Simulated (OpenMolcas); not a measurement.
# Fe³⁺ among point charges: CASSCF and CASPT2 levels and susceptibility

Aim: the splitting of the states of Fe³⁺ in the field of 6 point charges, its lowest levels with spin-orbit coupling and its magnetic susceptibility.

Method: state-averaged CASSCF and CASPT2, spin-orbit coupling by RASSI with atomic mean-field integrals. Code: OpenMolcas 26.06.

## (1) What is computed

| Item | Value |
| --- | --- |
| Species | Fe³⁺ (iron, Z = 26, 23 electrons) |
| Basis | ANO-RCC-VDZP [5s4p2d1f], 34 functions |
| Scalar Hamiltonian | DKH2, point nucleus |
| Inactive shells | 1s 2s 2p 3s 3p |
| Active space | 5 electrons in 5 orbitals (3d) |
| Some configurations of this space | 3d5 |
| Orbitals | optimised for each spin and parity, averaged over all roots |

The outer shells:

3d5
```
3d [↑ ][↑ ][↑ ][↑ ][↑ ]
```

The ion sits among 6 point charges of -1.5 e arranged as a trigonal prism (D3h), 2.07 Å from the ion, with a polar angle of 46.2° against the regular 49.1°.

The work runs as a chain of OpenMolcas steps in one folder; each step below is one input file. Labels, J, g values, rates, χT and fits are worked out afterwards by a script from the matrices that RASSI stores.

## (2) One- and two-electron integrals

a.inp reads:

```
&GATEWAY
Coord
1

Fe 0.0 0.0 0.0
Basis=ANO-RCC-VDZP
Group=NoSym
NoMove
AngMom=0.0 0.0 0.0
AMFI
XField
6 Angstrom 0
1.492893 0.000000 1.433935 -1.500000
-0.746446 1.292883 1.433935 -1.500000
-0.746446 -1.292883 1.433935 -1.500000
1.492893 0.000000 -1.433935 -1.500000
-0.746446 1.292883 -1.433935 -1.500000
-0.746446 -1.292883 -1.433935 -1.500000
&SEWARD
```

What it wrote:

```text
Basis set label: FE.ANO-RCC...5S4P2D1F.

      Electronic valence basis set:
      ------------------
      Associated Effective Charge  26.000000 au
      Associated Actual Charge     26.000000 au
      Nuclear Model: Point charge

      Shell  nPrim  nBasis  Cartesian Spherical Contaminant
         s      21       5        X
         p      15       4        X
         d      10       2                 X
         f       6       1                 X
                  Relativistic Douglas-Kroll-Hess integrals:
                    - DKH order of Hamiltonian: 2
                    - DKH order of Properties : 0
                  Atomic mean-field integrals
```

## (3) Reference wave functions, sextets, 1 root

a.inp reads:

```
&RASSCF
FileOrb=start.orb
Symmetry=1
Spin=6
nActEl=5 0 0
Inactive=9
Ras2=5
CIRoot=1 1 1
SDav=1
CIMx=300
Iter=120 100
PrWF=0.3
OrbListing=Nothing
MaxOrb=0
>>> COPY $Project.JobIph JOB001
```

start.orb holds the contracted functions of the basis, ordered by shell, or the orbitals of the step before.

What it wrote, shortened:

```text
[...]
      Number of active orbitals                  5
[...]
      Spin quantum number                      2.5
[...]
      Active orbitals                            5
[...]
      Number of CSFs                             1
      Number of root(s) required                 1
[...]
      Convergence after  9 iterations
[...]
      Natural orbitals and occupation numbers for root  1
      sym 1:   1.000000   1.000000   1.000000   1.000000   1.000000
::    RASSCF root number  1 Total energy:  -1276.38285321
```

## (4) Reference wave functions, quartets, 24 roots

a.inp reads:

```
&RASSCF
FileOrb=start.orb
Symmetry=1
Spin=4
nActEl=5 0 0
Inactive=9
Ras2=5
CIRoot=24 24 1
SDav=24
CIMx=300
Iter=120 100
PrWF=0.3
OrbListing=Nothing
MaxOrb=0
>>> COPY $Project.JobIph JOB002
```

What it wrote, shortened:

```text
[...]
      Number of active orbitals                  5
[...]
      Spin quantum number                      1.5
[...]
      Active orbitals                            5
[...]
      Number of CSFs                            24
      Number of root(s) required                24
[...]
      Convergence after  7 iterations
[...]
      Natural orbitals and occupation numbers for root  1
      sym 1:   1.175902   0.824098   1.000000   0.824098   1.175902
      Natural orbitals and occupation numbers for root  2
      sym 1:   1.175919   0.824081   1.000000   0.824081   1.175919
      Natural orbitals and occupation numbers for root  3
      sym 1:   1.094504   0.605123   1.407911   0.905496   0.986965
::    RASSCF root number  1 Total energy:  -1276.21674076
::    RASSCF root number  2 Total energy:  -1276.21672834
::    RASSCF root number  3 Total energy:  -1276.21448884
[...]
::    RASSCF root number 21 Total energy:  -1276.09444167
::    RASSCF root number 22 Total energy:  -1276.09444101
::    RASSCF root number 23 Total energy:  -1276.09428838
::    RASSCF root number 24 Total energy:  -1276.09428837
```

## (5) Reference wave functions, doublets, 75 roots

a.inp reads:

```
&RASSCF
FileOrb=start.orb
Symmetry=1
Spin=2
nActEl=5 0 0
Inactive=9
Ras2=5
CIRoot=75 75 1
SDav=75
CIMx=300
Iter=120 100
PrWF=0.3
OrbListing=Nothing
MaxOrb=0
>>> COPY $Project.JobIph JOB003
```

What it wrote, shortened:

```text
[...]
      Number of active orbitals                  5
[...]
      Spin quantum number                      0.5
[...]
      Active orbitals                            5
[...]
      Number of CSFs                            75
      Number of root(s) required                75
[...]
      Convergence after  7 iterations
[...]
      Natural orbitals and occupation numbers for root  1
      sym 1:   1.317346   0.692164   1.303121   0.691654   0.995715
      Natural orbitals and occupation numbers for root  2
      sym 1:   0.995715   0.691654   1.303119   0.692164   1.317348
      Natural orbitals and occupation numbers for root  3
      sym 1:   1.120021   0.795979   1.167998   0.795980   1.120022
::    RASSCF root number  1 Total energy:  -1276.14435047
::    RASSCF root number  2 Total energy:  -1276.14435047
::    RASSCF root number  3 Total energy:  -1276.14386556
[...]
::    RASSCF root number 27 Total energy:  -1276.09401052
::    RASSCF root number 28 Total energy:  -1276.09324812
::    RASSCF root number 29 Total energy:  -1276.09323732
::    RASSCF root number 30 Total energy:  -1276.09231184
```

## (6) State interaction with spin-orbit coupling

a.inp reads:

```
&RASSI
NrOfJobIphs=3 1 24 75
1
1 2 3 4 5 6 7 8 9 10 11 12 13 14 15 16 17 18 19 20 21 22 23 24
1 2 3 4 5 6 7 8 9 10 11 12 13 14 15 16 17 18 19 20 21 22 23 24 25 26 27
28 29 30 31 32 33 34 35 36 37 38 39 40 41 42 43 44 45 46 47 48 49 50 51
52 53 54 55 56 57 58 59 60 61 62 63 64 65 66 67 68 69 70 71 72 73 74 75
IphNames
JOB001
JOB002
JOB003
EJob
SpinOrbit
DIPRint=1.0
SOCoupling=1000.0
Subsets=2
Property=9
'ANGMOM' 1 'ANGMOM' 2 'ANGMOM' 3 'MLTPL  1' 1 'MLTPL  1' 2 'MLTPL  1' 3
'AMFI' 1 'AMFI' 2 'AMFI' 3
SOProperty=3
'ANGMOM' 1 'ANGMOM' 2 'ANGMOM' 3
```

What it wrote, shortened:

```text
SPIN-FREE ENERGIES:
  (Shifted by EMIN (a.u.) =      -1276.3828532111)
 SF State       Relative EMIN(au)   Rel lowest level(eV)    D:o, cm**(-1)      L_eff
     1             0.0000000000        0.0000000000              0.0000         0.0
     2             0.1661124469        4.5201499522          36457.4680         4.0
     3             0.1661248675        4.5204879357          36460.1941         4.0
     4             0.1683643708        4.5814279228          36951.7082         3.8
     5             0.1683643708        4.5814279228          36951.7082         3.8
     6             0.1686304558        4.5886684647          37010.1071         4.0
     7             0.1686304558        4.5886684647          37010.1071         4.0
     8             0.1688851187        4.5955981966          37065.9992         4.0
     9             0.1688851187        4.5955981966          37065.9992         4.0
    10             0.1705178014        4.6400257570          37424.3316         4.0
[...]
Eigenvalues of complex Hamiltonian:
   -----------------------------------
  (Shifted by EMIN (a.u.) =      -1276.3828532111)
 SO State       Relative EMIN(au)   Rel lowest level(eV)    D:o, cm**(-1)     J-value
     1            -0.0001324782        0.0000000000              0.0000         1.2
     2            -0.0001324782        0.0000000000              0.0000         1.2
     3            -0.0001309458        0.0000416978              0.3363         2.1
     4            -0.0001309458        0.0000416978              0.3363         2.1
     5            -0.0001301818        0.0000624893              0.5040         2.5
     6            -0.0001301818        0.0000624893              0.5040         2.5
     7             0.1656061243        4.5099771276          36375.4187         2.9
     8             0.1656061243        4.5099771276          36375.4187         2.9
     9             0.1657977626        4.5151918716          36417.4784         3.0
    10             0.1657977626        4.5151918716          36417.4784         3.0
    11             0.1660041543        4.5208080759          36462.7762         2.9
[...]
```

Time for these steps: 26 s (1 thread, shared host).

States without spin-orbit coupling:

```tsv
state	degeneracy	E (cm-1)	free-ion L (%)
6A1	1	0	S (100)
4A2	1	36457	G (97)
4A1	1	36460	G (97)
4E	2	36952	G (92)
4E	2	37010	G (100)
4E	2	37066	G (98)
4A1	1	37424	G (100)
4E	2	41902	P (62)
4A2	1	42814	P (100)
4A1	1	45977	D (100)
4E	2	46022	D (96)
4E	2	47248	D (66)
2E	2	52345	I (94)
2A1	1	52452	I (95)
2A2	1	52456	I (95)
2E	2	52636	I (97)
2A1	1	52787	I (99)
2E	2	52857	I (99)
2E	2	53000	I (100)
doublet	2	53123	I (100)
2E	2	58576	D (65)
2E	2	59778	D (90)
2A1	1	60171	F (88)
2A2	1	60176	F (88)
```

With spin-orbit coupling:

| E (cm-1) | Degeneracy | Label | 2S+1 | g |
| --- | --- | --- | --- | --- |
| 0.0 | 2 | E1/2 | 6 | 0.00 0.00 10.01 |
| 0.3 | 2 | E3/2 | 6 | 0.00 0.00 6.01 |
| 0.5 | 2 | E1/2 | 6 | 2.00 6.01 6.01 |
| 36375 | 2 | E3/2 | 4 | 0.00 0.00 11.98 |
| 36417 | 2 | E1/2 | 4 | 0.20 0.20 7.95 |
| 36463 | 2 | E1/2 | 4 | 0.20 0.20 3.95 |
| 36525 | 2 | E3/2 | 4 | 0.00 0.00 0.01 |
| 36877 | 2 | E1/2 | 4 | 0.00 0.00 7.96 |
| 36923 | 2 | E3/2 | 4 | 0.00 0.00 3.96 |
| 36962 | 2 | E1/2 | 4 | 0.10 1.05 1.05 |
| 36994 | 2 | E1/2 | 4 | 0.02 0.02 9.60 |
| 37005 | 2 | E1/2 | 4 | 0.04 0.04 1.65 |
| 37010 | 2 | E1/2 | 4 | 0.93 0.93 3.86 |
| 37013 | 2 | E1/2 | 4 | 0.00 0.00 13.99 |
| 37025 | 2 | E1/2 | 4 | 0.16 0.16 5.93 |
| 37027 | 2 | E3/2 | 4 | 0.00 0.00 10.01 |
| 37044 | 2 | E1/2 | 4 | 0.14 0.14 5.91 |
| 37092 | 2 | E3/2 | 4 | 0.00 0.00 2.02 |
| 37139 | 2 | E1/2 | 4 | 0.06 0.06 1.97 |
| 37418 | 2 | E1/2 | 4 | 2.00 3.95 3.95 |
| 37428 | 2 | E3/2 | 4 | 0.00 0.00 6.00 |
| 41388 | 2 | E1/2 | 4 | 0.00 0.00 7.98 |
| 41639 | 2 | E3/2 | 4 | 0.00 0.00 4.03 |
| 41922 | 2 | E1/2 | 4 | 0.23 0.53 0.53 |

The table of states holds 24 of 65 computed; the rest, higher up, is left out. Labels of spin-orbit levels are those of the rotation subgroup (D3 for D3h). Principal g values are given for doublets only; a zero marks a field direction without first-order Zeeman splitting.

Powder χT (cm³ K/mol): 4.38 at 2 K, 4.38 at 5 K, 4.39 at 10 K, 4.39 at 20 K, 4.39 at 50 K, 4.39 at 100 K, 4.39 at 150 K, 4.39 at 200 K, 4.39 at 250 K, 4.39 at 300 K.

Orbitals of the lowest block (energies include the constant potential of the surroundings):

```tsv
shell	space	energy (hartree)	mean occupation	⟨r²⟩ (bohr²)
1s	inactive	-262.7165	2.000	0.00455
2s	inactive	-31.5023	2.000	0.0831
2p	inactive	-26.5706	6.000	0.0677
3s	inactive	-3.3034	2.000	0.752
3p	inactive	-1.8036	6.000	0.848
3d	RAS2		5.000	1.20
```

(Continued in part 2 of 2.)

Timing: of two timed runs behind this, the shorter needed 9.3 s of wall time and the longer 26 s, on one thread (processor not recorded).
